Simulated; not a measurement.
**PbF4: shifting one sublattice**

This session takes PbF4 and sets out to measure how stiffly every Pb atom is held.

Computed with an electronic-structure code (DFT LDA, scalar-relativistic, plane waves, PAW, unless a step's input says otherwise).

### Step 1. The system as given

Symmetry: I4/mmm, No. 139, tetragonal system. Conventional cell: a = 4.247 Å, b = 4.247 Å, c = 8.030 Å, α = 90.00°, β = 90.00°, γ = 90.00°. Pb (site symmetry 4/mmm) is surrounded by 6 F at 1.97 to 2.12 Å. F (site symmetry 4mm) is surrounded by 1 Pb at 1.97 Å. Around F (site symmetry mmm) lie 2 Pb at 2.12 Å.

Coordinates:

```xyz
5
Lattice="-2.1235 2.1235 4.0150 2.1235 -2.1235 4.0150 2.1235 2.1235 -4.0150" Properties=species:S:1:pos:R:3 pbc="T T T"
Pb    0.0000    0.0000    0.0000
F     0.0000    0.0000    1.9673
F     0.0000    0.0000    6.0626
F     0.0000    2.1235    0.0000
F     2.1235    0.0000    0.0000
```

Source of the structure: the Crystallography Open Database.

### Step 2. Quick check of gap, pressure and forces

The input, input.yaml:

```yaml
crystal:
  lattice:
    - [-2.1235, 2.1235, 4.015]
    - [2.1235, -2.1235, 4.015]
    - [2.1235, 2.1235, -4.015]
  atoms:
    - { symbol: Pb, position: [0.0, 0.0, 0.0] }
    - { symbol: F, position: [0.245, 0.245, 0.0] }
    - { symbol: F, position: [0.755, 0.755, 0.0] }
    - { symbol: F, position: [0.5, 0.0, 0.5] }
    - { symbol: F, position: [0.0, 0.5, 0.5] }
basis:
  ecutwfc: 420
kpoints:
  mp_grid: { grid: [6, 6, 6] }
hamiltonian:
  xc: lda
scf:
  occupations: { method: gaussian, width: 0.1 }
output:
  forces: true
  stress: true
  eigenvalues: true
```

Output, cut to the lines that bear on the results:

```text
[...]
SCF converged after 7 iterations
Free energy (F): -14775.132251 eV
[...]
E sigma→0 (E₀):  -14775.132251 eV
Fermi energy:    2.510382 eV
[...]
--- Forces (eV/Å), atoms counted from 1 ---
  atom   1  Pb    -0.00000000    -0.00000000    -0.00000000
  atom   2  F      0.00000000     0.00000000    -0.03140176
  atom   3  F     -0.00000000    -0.00000000     0.03140176
  atom   4  F      0.00000000     0.00000000     0.00000000
  atom   5  F      0.00000000     0.00000000     0.00000000
[...]
--- Stress (GPa, compression-positive) ---
       -0.025115       0.000000      -0.000000
        0.000000      -0.025115       0.000000
        0.000000      -0.000000      -2.005160
  P = ⅓ Tr σ = -0.6851 GPa (-6.851 kbar)
--- Band table (eV; the first three rows and the last of 30) ---
  k-point 0: bands = ["-19.3157", "-19.0500", "-18.7126", "-17.9063", "-12.3831", "-12.3831", "-12.3554", "-11.5830", "-11.4787", "-2.8050", "-2.8050", "-2.3277", "-1.8034", "0.0838", "0.0838", "0.1343", "0.5520", "0.5520", "0.5984", "1.2490", "1.2490", "3.5318", "12.2843", "13.4614", "13.4614"]
[...]
```

Run time: 3.6 s. Hardware: 1 thread of an Arm CPU, shared host; peak memory 0.32 GiB.

The cell is taken as given, not relaxed at this level.

### Step 3. Zero of the scan

Edit input.yaml of step 2 so:

```diff
@@ -14,3 +14,3 @@
 kpoints:
-  mp_grid: { grid: [6, 6, 6] }
+  mp_grid: { grid: [10, 10, 10] }
 hamiltonian:
@@ -18,3 +18,3 @@
 scf:
-  occupations: { method: gaussian, width: 0.1 }
+  occupations: { method: gaussian, width: 0.05 }
 output:
```

Output, cut to the lines that bear on the results:

```text
Warning: RAYON_NUM_THREADS=1 ignored (pool sized by the plan → 1); use --threads N
[...]
Pseudopotentials: kind: paw
Pseudopotential: Pb, paw, valence charge 14, recommended cutoff 420 eV (normal), Pb.paw
Pseudopotential: F, paw, valence charge 7, recommended cutoff 420 eV (normal), F.paw
Functional definition: SPW92
[...]
Crystal: 5 atoms, lattice volume = 72.419 Å³
Basis set: ecut = 420 eV, 1405 PW (Γ)
Bands: 26, of which v1, the nominal top of the filled ones, is band 21 counted from 1 (20 counted from 0)
Symmetry: 16 space group operations
Space group: I4/mmm (ITA 139), of the structure as read, at distance tolerance 4.2e-5 Å
k-points: 102 of 1000
[...]
SCF iter   1: F=—  HF=-14775.194358 eV  |F-HF|=—  |Δ(HF+E_count)|=         —  Δρ=2.05e-2  dr2=2.14e-1  ethr=1.77e-3  ⟨swp⟩=6.5  Hψ=12800  notcnv=0
[...]
SCF iter   7: F=-14775.132188 eV  HF=-14775.132188 eV  |F-HF|=3.59e-9  |Δ(HF+E_count)|=   8.93e-9  Δρ=5.20e-6  dr2=1.02e-8  ethr=2.38e-10  ⟨swp⟩=6.7  Hψ=10867  notcnv=0
[...]
SCF converged after 7 iterations
Free energy (F): -14775.132188 eV
[...]
E sigma→0 (E₀):  -14775.132188 eV
Fermi energy:    2.509080 eV
[...]
--- Forces (eV/Å), atoms counted from 1 ---
  atom   1  Pb    -0.00000000     0.00000000     0.00000000
  atom   2  F      0.00000000     0.00000000    -0.03133320
  atom   3  F      0.00000000     0.00000000     0.03133320
  atom   4  F      0.00000000     0.00000000    -0.00000000
  atom   5  F     -0.00000000     0.00000000    -0.00000000
[...]
--- Stress (GPa, compression-positive) ---
       -0.025560       0.000000       0.000000
        0.000000      -0.025560       0.000000
        0.000000       0.000000      -2.004521
  P = ⅓ Tr σ = -0.6852 GPa (-6.852 kbar)
--- Band table (eV; the first three rows and the last of 102) ---
[... band rows left out ...]
[...]
```

It took 12 s on 1 thread of an Arm CPU, shared host; peak memory 0.4 GiB.

Reference values: F = -14775.1322 eV; pressure -0.69 GPa; largest force 0.031 eV/Å; gap on the mesh 2.05 eV.

### Step 4. Next: shifting one sublattice

Every Pb atom is moved by x along the Cartesian unit vector (0.000, 0.000, 1.000); the cell and all other atoms stay fixed. Forces below are components along that vector, summed over the moved atoms.

### Step 5. At x = -0.300 Å

Edit input.yaml of step 3 so:

```diff
@@ -6,3 +6,3 @@
   atoms:
-    - { symbol: Pb, position: [0.0, 0.0, 0.0] }
+    - { symbol: Pb, position: [-0.0373599004, -0.0373599004, 0.0] }
     - { symbol: F, position: [0.245, 0.245, 0.0] }
```

Output, cut to the lines that bear on the results:

```text
Warning: RAYON_NUM_THREADS=1 ignored (pool sized by the plan → 1); use --threads N
[...]
Pseudopotentials: kind: paw
Pseudopotential: Pb, paw, valence charge 14, recommended cutoff 420 eV (normal), Pb.paw
Pseudopotential: F, paw, valence charge 7, recommended cutoff 420 eV (normal), F.paw
Functional definition: SPW92
[...]
Crystal: 5 atoms, lattice volume = 72.419 Å³
Basis set: ecut = 420 eV, 1405 PW (Γ)
Bands: 26, of which v1, the nominal top of the filled ones, is band 21 counted from 1 (20 counted from 0)
Symmetry: 8 space group operations
Space group: I4mm (ITA 107), of the structure as read, at distance tolerance 4.2e-5 Å
k-points: 102 of 1000 (time reversal used)
[...]
SCF iter   1: F=—  HF=-14773.101883 eV  |F-HF|=—  |Δ(HF+E_count)|=         —  Δρ=2.05e-2  dr2=2.10e-1  ethr=1.77e-3  ⟨swp⟩=6.3  Hψ=13726  notcnv=0
[...]
SCF iter   8: F=-14773.038999 eV  HF=-14773.038999 eV  |F-HF|=3.84e-9  |Δ(HF+E_count)|=   3.23e-7  Δρ=1.09e-5  dr2=3.04e-8  ethr=2.38e-10  ⟨swp⟩=5.2  Hψ=14343  notcnv=0
[...]
SCF converged after 8 iterations
Free energy (F): -14773.038999 eV
[...]
E sigma→0 (E₀):  -14773.038999 eV
Fermi energy:    2.850193 eV
[...]
--- Forces (eV/Å), atoms counted from 1 ---
  atom   1  Pb    -0.00000000    -0.00000000    16.41751258
  atom   2  F      0.00000000     0.00000000    -2.47576600
  atom   3  F      0.00000000    -0.00000000   -13.94023226
  atom   4  F     -0.00000000    -0.00000000    -0.00075682
  atom   5  F      0.00000000     0.00000000    -0.00075682
[...]
--- Stress (GPa, compression-positive) ---
       -2.226825       0.000000      -0.000000
        0.000000      -2.226825      -0.000000
       -0.000000      -0.000000      36.666241
  P = ⅓ Tr σ = 10.7375 GPa (107.375 kbar)
--- Band table (eV; the first three rows and the last of 102) ---
[... band rows left out ...]
[...]
```

Wall time 24 s (1 thread of an Arm CPU, shared host); peak memory 0.43 GiB.

### Step 6. At x = 0.225 Å

Edit input.yaml of step 5 so:

```diff
@@ -6,3 +6,3 @@
   atoms:
-    - { symbol: Pb, position: [-0.0373599004, -0.0373599004, 0.0] }
+    - { symbol: Pb, position: [0.0280199253, 0.0280199253, 0.0] }
     - { symbol: F, position: [0.245, 0.245, 0.0] }
```

Output, cut to the lines that bear on the results:

```text
[...]
SCF converged after 8 iterations
Free energy (F): -14774.045205 eV
[...]
E sigma→0 (E₀):  -14774.045205 eV
Fermi energy:    2.731519 eV
[...]
--- Forces (eV/Å), atoms counted from 1 ---
  atom   1  Pb     0.00000000     0.00000000   -10.68846192
  atom   2  F     -0.00000000    -0.00000000     8.40659924
  atom   3  F     -0.00000000     0.00000000     2.30632285
  atom   4  F      0.00000000    -0.00000000    -0.01222026
  atom   5  F     -0.00000000     0.00000000    -0.01222026
[...]
--- Stress (GPa, compression-positive) ---
       -1.298345      -0.000000      -0.000000
       -0.000000      -1.298345      -0.000000
       -0.000000      -0.000000      19.156286
  P = ⅓ Tr σ = 5.5199 GPa (55.199 kbar)
--- Band table (eV; the first three rows and the last of 102) ---
  k-point 0: bands = ["-20.6210", "-19.1117", "-18.9099", "-16.9750", "-12.5614", "-12.5614", "-12.3679", "-11.5789", "-11.5524", "-3.0415", "-2.6623", "-2.6623", "-1.0197", "-0.2482", "-0.2482", "0.2448", "0.2448", "0.2454", "0.7405", "1.7290", "1.7290", "3.5811", "12.0052", "13.4438", "13.4438"]
[...]
```

Wall time 25 s (1 thread of an Arm CPU, shared host); peak memory 0.43 GiB.

### Step 7. At x = -0.150 Å

Edit input.yaml of step 6 so:

```diff
@@ -6,3 +6,3 @@
   atoms:
-    - { symbol: Pb, position: [0.0280199253, 0.0280199253, 0.0] }
+    - { symbol: Pb, position: [-0.0186799502, -0.0186799502, 0.0] }
     - { symbol: F, position: [0.245, 0.245, 0.0] }
```

Output, cut to the lines that bear on the results:

```text
Warning: RAYON_NUM_THREADS=1 ignored (pool sized by the plan → 1); use --threads N
[...]
Pseudopotentials: kind: paw
Pseudopotential: Pb, paw, valence charge 14, recommended cutoff 420 eV (normal), Pb.paw
Pseudopotential: F, paw, valence charge 7, recommended cutoff 420 eV (normal), F.paw
Functional definition: SPW92
[...]
Crystal: 5 atoms, lattice volume = 72.419 Å³
Basis set: ecut = 420 eV, 1405 PW (Γ)
Bands: 26, of which v1, the nominal top of the filled ones, is band 21 counted from 1 (20 counted from 0)
Symmetry: 8 space group operations
Space group: I4mm (ITA 107), of the structure as read, at distance tolerance 4.2e-5 Å
k-points: 102 of 1000 (time reversal used)
[...]
SCF iter   1: F=—  HF=-14774.739883 eV  |F-HF|=—  |Δ(HF+E_count)|=         —  Δρ=2.06e-2  dr2=2.16e-1  ethr=1.77e-3  ⟨swp⟩=6.5  Hψ=13047  notcnv=0
[...]
SCF iter   8: F=-14774.677376 eV  HF=-14774.677376 eV  |F-HF|=3.47e-9  |Δ(HF+E_count)|=   3.40e-8  Δρ=5.92e-6  dr2=1.27e-8  ethr=2.38e-10  ⟨swp⟩=6.1  Hψ=11597  notcnv=0
[...]
SCF converged after 8 iterations
Free energy (F): -14774.677376 eV
[...]
E sigma→0 (E₀):  -14774.677376 eV
Fermi energy:    2.611264 eV
[...]
--- Forces (eV/Å), atoms counted from 1 ---
  atom   1  Pb    -0.00000000    -0.00000000     6.36311967
  atom   2  F      0.00000000    -0.00000000    -1.91389455
  atom   3  F      0.00000000    -0.00000000    -4.47863061
  atom   4  F     -0.00000000     0.00000000     0.01470669
  atom   5  F      0.00000000    -0.00000000     0.01470669
[...]
--- Stress (GPa, compression-positive) ---
       -0.602903       0.000000      -0.000000
        0.000000      -0.602903       0.000000
       -0.000000       0.000000       7.166438
  P = ⅓ Tr σ = 1.9869 GPa (19.869 kbar)
--- Band table (eV; the first three rows and the last of 102) ---
[... band rows left out ...]
[...]
```

It took 23 s on 1 thread of an Arm CPU, shared host; peak memory 0.43 GiB.

### Step 8. x = 0.075 Å

Edit input.yaml of step 7 so:

```diff
@@ -6,3 +6,3 @@
   atoms:
-    - { symbol: Pb, position: [-0.0186799502, -0.0186799502, 0.0] }
+    - { symbol: Pb, position: [0.0093399751, 0.0093399751, 0.0] }
     - { symbol: F, position: [0.245, 0.245, 0.0] }
```

Output, cut to the lines that bear on the results:

```text
Warning: RAYON_NUM_THREADS=1 ignored (pool sized by the plan → 1); use --threads N
[...]
Pseudopotentials: kind: paw
Pseudopotential: Pb, paw, valence charge 14, recommended cutoff 420 eV (normal), Pb.paw
Pseudopotential: F, paw, valence charge 7, recommended cutoff 420 eV (normal), F.paw
Functional definition: SPW92
[...]
Crystal: 5 atoms, lattice volume = 72.419 Å³
Basis set: ecut = 420 eV, 1405 PW (Γ)
Bands: 26, of which v1, the nominal top of the filled ones, is band 21 counted from 1 (20 counted from 0)
Symmetry: 8 space group operations
Space group: I4mm (ITA 107), of the structure as read, at distance tolerance 4.2e-5 Å
k-points: 102 of 1000 (time reversal used)
[...]
SCF iter   1: F=—  HF=-14775.085054 eV  |F-HF|=—  |Δ(HF+E_count)|=         —  Δρ=2.06e-2  dr2=2.15e-1  ethr=1.77e-3  ⟨swp⟩=6.5  Hψ=12881  notcnv=0
[...]
SCF iter   8: F=-14775.022657 eV  HF=-14775.022657 eV  |F-HF|=2.80e-9  |Δ(HF+E_count)|=   4.18e-8  Δρ=5.30e-6  dr2=1.07e-8  ethr=2.38e-10  ⟨swp⟩=6.3  Hψ=11466  notcnv=0
[...]
SCF converged after 8 iterations
Free energy (F): -14775.022657 eV
[...]
E sigma→0 (E₀):  -14775.022657 eV
Fermi energy:    2.531905 eV
[...]
--- Forces (eV/Å), atoms counted from 1 ---
  atom   1  Pb     0.00000000     0.00000000    -2.95761118
  atom   2  F      0.00000000    -0.00000000     1.77638612
  atom   3  F     -0.00000000    -0.00000000     1.20008329
  atom   4  F      0.00000000     0.00000000    -0.00942702
  atom   5  F     -0.00000000    -0.00000000    -0.00942702
[...]
--- Stress (GPa, compression-positive) ---
       -0.171704       0.000000      -0.000000
        0.000000      -0.171704      -0.000000
       -0.000000       0.000000       0.247464
  P = ⅓ Tr σ = -0.0320 GPa (-0.320 kbar)
--- Band table (eV; the first three rows and the last of 102) ---
[... band rows left out ...]
[...]
```

It took 23 s on 1 thread of an Arm CPU, shared host; peak memory 0.43 GiB.

### Step 9. The scan collected

All points in order; energies are free energies above the reference cell:

```tsv
x (Å)	ΔE (meV/cell)	force on the moved atoms (eV/Å)	pressure (GPa)	gap on the mesh (eV)
-0.300	2093.2	16.418	10.7	1.56
-0.150	454.8	6.363	2.0	1.88
0.000	0.0	0.000	-0.7	2.05
0.075	109.5	-2.958	0.0	2.01
0.225	1087.0	-10.688	5.5	1.70
```

### Step 10. Summary of results

| quantity | value |
| --- | --- |
| force constant along x, from the points at -0.150, 0 and 0.075 Å | 40.43 eV/Å² |

**Reading.** Near the site the force constant is 40.43 eV/Å²; for the mass of Pb against a rigid frame that is a vibration of about 230 cm⁻¹. The step of 0.15 Å is wide, so anharmonic terms mix in. No sampled point lies below the undisturbed cell. The gap on the mesh stays between 1.56 and 2.05 eV. Spin-orbit coupling is left out, which matters for the bands of Pb. Where forces pass 15 eV/Å atoms stand far too close, the PAW spheres overlap strongly and those numbers are rough.
